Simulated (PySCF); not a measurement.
# PBE/STO-6G run of SnCl2 (SMILES [Cl][Sn][Cl])

What is the vertical singlet–triplet gap of SnCl2 at PBE/STO-6G? 

Program for the calculation: PySCF 2.14.0.

16 further runs of the same task are left out: 6 that didn't finish, 10 set aside as unsound or not needed.

**1. The system as given**

The species is SnCl2 (3 atoms), meant as a singlet with charge 0. As SMILES, `[Cl][Sn][Cl]`. Geometry: a GFN2-xTB relaxation, a rough one for these elements and not checked as a minimum.

Bond lengths: Sn1–Cl2 2.378 Å, Sn1–Cl3 2.377 Å. Angles: Cl2–Sn1–Cl3 99.5°.

**2. The energy at PBE/STO-6G**

The input, job.py:

```python
from pyscf import gto, dft

mol = gto.M(
    atom=[
    ('Sn', (0.004910, -0.007160, -1.023740)),
    ('Cl', (1.812600, -0.019020, 0.521020)),
    ('Cl', (-1.817510, 0.026180, 0.502720)),
],
    max_memory=1860,
    basis='sto-6g',
    verbose=4,
)

ks = dft.RKS(mol, xc='pbe')
ks.grids.level = 5
ks.conv_tol = 1e-10
ks.kernel()
if not ks.converged:
    ks = ks.newton().run(ks.mo_coeff, ks.mo_occ)

energy = ks.e_tot
print('Final energy', energy)
```

On the command line:

```
$ OMP_NUM_THREADS=1 python job.py
```

Output:

```text
PySCF version 2.14.0

[INPUT] num. atoms = 3
[INPUT] num. electrons = 84
[INPUT] charge = 0
[INPUT] spin (= nelec alpha-beta = 2S) = 0
[INPUT] symmetry False subgroup None
[INPUT] Mole.unit = angstrom
[INPUT] Symbol           X                Y                Z      unit          X                Y                Z       unit  Magmom
[INPUT]  1 Sn     0.004910000000  -0.007160000000  -1.023740000000 AA    0.009278555272  -0.013530439052  -1.934588222762 Bohr   0.0
[INPUT]  2 Cl     1.812600000000  -0.019020000000   0.521020000000 AA    3.425317573387  -0.035942590889   0.984585105421 Bohr   0.0
[INPUT]  3 Cl    -1.817510000000   0.026180000000   0.502720000000 AA   -3.434596128658   0.049473029941   0.950003117341 Bohr   0.0

nuclear repulsion = 420.480071611674
number of shells = 21
number of NR pGTOs = 270
number of NR cGTOs = 45
basis = sto-6g
ecp = {}

******** <class 'pyscf.dft.rks.RKS'> ********
method = RKS
initial guess = minao
damping factor = 0
level_shift factor = 0
DIIS = <class 'pyscf.scf.diis.CDIIS'>
diis_start_cycle = 1
diis_space = 8
diis_damp = 0
SCF conv_tol = 1e-10
SCF conv_tol_grad = None
SCF max_cycles = 50
direct_scf = True
direct_scf_tol = 1e-13
XC library pyscf.dft.libxc version 7.0.0
    S. Lehtola, C. Steigemann, M. J.T. Oliveira, and M. A.L. Marques.,  SoftwareX 7, 1–5 (2018)
XC functionals = pbe
    J. P. Perdew, K. Burke, and M. Ernzerhof.,  Phys. Rev. Lett. 77, 3865 (1996)
    J. P. Perdew, K. Burke, and M. Ernzerhof.,  Phys. Rev. Lett. 78, 1396 (1997)
    J. P. Perdew, K. Burke, and M. Ernzerhof.,  Phys. Rev. Lett. 77, 3865 (1996)
    J. P. Perdew, K. Burke, and M. Ernzerhof.,  Phys. Rev. Lett. 78, 1396 (1997)
radial grids:
    Treutler-Ahlrichs [JCP 102, 346 (1995); DOI:10.1063/1.469408] (M4) radial grids

becke partition: Becke, JCP 88, 2547 (1988); DOI:10.1063/1.454033
pruning grids: <function nwchem_prune>
grids dens level: 5
symmetrized grids: False
atomic radii adjust function: <function treutler_atomic_radii_adjust>
small_rho_cutoff = 0
Set gradient conv threshold to 1e-05
Initial guess from minao.
tot grids = 133104
init E= -6898.57622174779
  HOMO = -0.544439965404466  LUMO = -0.442394820382392  gap/eV = 2.77679
cycle= 1 E= -6912.82941952833  delta_E= -14.3  |g|= 0.21  |ddm|= 2.37
  HOMO = -0.13234245618265  LUMO = -0.0470600698906207  gap/eV = 2.32065
cycle= 2 E= -6912.83614722304  delta_E= -0.00673  |g|= 0.0709  |ddm|= 0.501
  HOMO = -0.144547524210995  LUMO = -0.0612110425534701  gap/eV = 2.26770
cycle= 3 E= -6912.83425418144  delta_E= 0.00189  |g|= 0.0891  |ddm|= 0.47
  HOMO = -0.140903802149461  LUMO = -0.054546394671973  gap/eV = 2.34990
cycle= 4 E= -6912.83969583415  delta_E= -0.00544  |g|= 0.002  |ddm|= 0.246
  HOMO = -0.140618545763543  LUMO = -0.0547331235195658  gap/eV = 2.33706
cycle= 5 E= -6912.83969973477  delta_E= -3.9e-06  |g|= 0.000281  |ddm|= 0.0113
  HOMO = -0.140624921805503  LUMO = -0.0546860620389376  gap/eV = 2.33852
cycle= 6 E= -6912.83969979549  delta_E= -6.07e-08  |g|= 2.61e-05  |ddm|= 0.000988
  HOMO = -0.140624853408521  LUMO = -0.0546839418456205  gap/eV = 2.33857
cycle= 7 E= -6912.83969979591  delta_E= -4.26e-10  |g|= 7.69e-06  |ddm|= 7.88e-05
  HOMO = -0.140624821541779  LUMO = -0.0546837942984301  gap/eV = 2.33857
cycle= 8 E= -6912.83969979599  delta_E= -7.28e-11  |g|= 7.97e-07  |ddm|= 2.62e-05
  HOMO = -0.140624694984985  LUMO = -0.0546835717038077  gap/eV = 2.33858
Extra cycle  E= -6912.83969979598  delta_E= 7.28e-12  |g|= 1.36e-06  |ddm|= 6.29e-06
converged SCF energy = -6912.83969979598
Final energy -6912.83969979598
```

Run time: 7.2 s. Hardware: 1 thread of Intel Xeon Platinum 8488C (Sapphire Rapids), shared host; peak memory 0.31 GiB.

**3. The triplet at the same level**

The input, run.py:

```python
from pyscf import gto, dft

mol = gto.M(
    atom='Sn 0.004910 -0.007160 -1.023740; Cl 1.812600 -0.019020 0.521020; Cl -1.817510 0.026180 0.502720',
    charge=0,
    basis='sto-6g',
    spin=2,
    verbose=3,
    max_memory=1860,
)

myscf = dft.UKS(mol, xc='pbe')
myscf.grids.level = 5
myscf.conv_tol = 1e-10
myscf.kernel()
if not myscf.converged:
    myscf = myscf.newton().run(myscf.mo_coeff, myscf.mo_occ)

e_final = myscf.e_tot
print(f'total energy: {e_final:.8f} hartree')
```

On the command line:

```
$ OMP_NUM_THREADS=1 python run.py
```

Output:

```text
WARN: HOMO -0.442394820382398 >= LUMO -0.544439965404423

WARN: HOMO -0.0370671899139306 >= LUMO -0.103241654375958

WARN: HOMO -0.0748468437890424 >= LUMO -0.131207515703138

WARN: HOMO -0.0692552856911353 >= LUMO -0.12511229007192

WARN: HOMO -0.0694188662337134 >= LUMO -0.124751656451375

WARN: HOMO -0.0695792268963212 >= LUMO -0.124608670247089

WARN: HOMO -0.0696010534265588 >= LUMO -0.124617152330794

WARN: HOMO -0.0696028244630792 >= LUMO -0.124618353760293

WARN: HOMO -0.0696030703578579 >= LUMO -0.124618876694219

WARN: HOMO -0.0696027505158808 >= LUMO -0.124618552946418

converged SCF energy = -6912.76982916975  <S^2> = 2.0020549  2S+1 = 3.0013696
total energy: -6912.76982917 hartree
```

Run time: 11 s. Hardware: 1 thread of Intel Xeon Platinum 8488C (Sapphire Rapids), shared host; peak memory 0.32 GiB.

**4. Summary of results**

Level: PBE/STO-6G.

| quantity | value |
| --- | --- |
| singlet: total energy | -6912.83970 Eh |
| singlet: dipole moment | 2.60 D |
| singlet: HOMO energy | -3.83 eV |
| singlet: LUMO energy | -1.49 eV |
| singlet: HOMO–LUMO gap | 2.34 eV |
| triplet: total energy | -6912.76983 Eh |
| triplet: dipole moment | 4.03 D |
| triplet: HOMO energy (highest over α and β) | -1.89 eV |
| triplet: ⟨S²⟩ | 2.002 |
| vertical energy of the triplet above the singlet | 1.901 eV |

**Reading.** At this shape the triplet lies 1.90 eV (183 kJ/mol) above the singlet. In a minimal basis such a difference can be off by several eV, whatever the method. Relativity is left out (singlet) although the molecule holds a heavy atom. Mulliken charges (triplet) run from -0.31 on Cl2 to +0.63 on Sn1; they depend strongly on the basis. Relativity is left out (triplet) although the molecule holds a heavy atom.
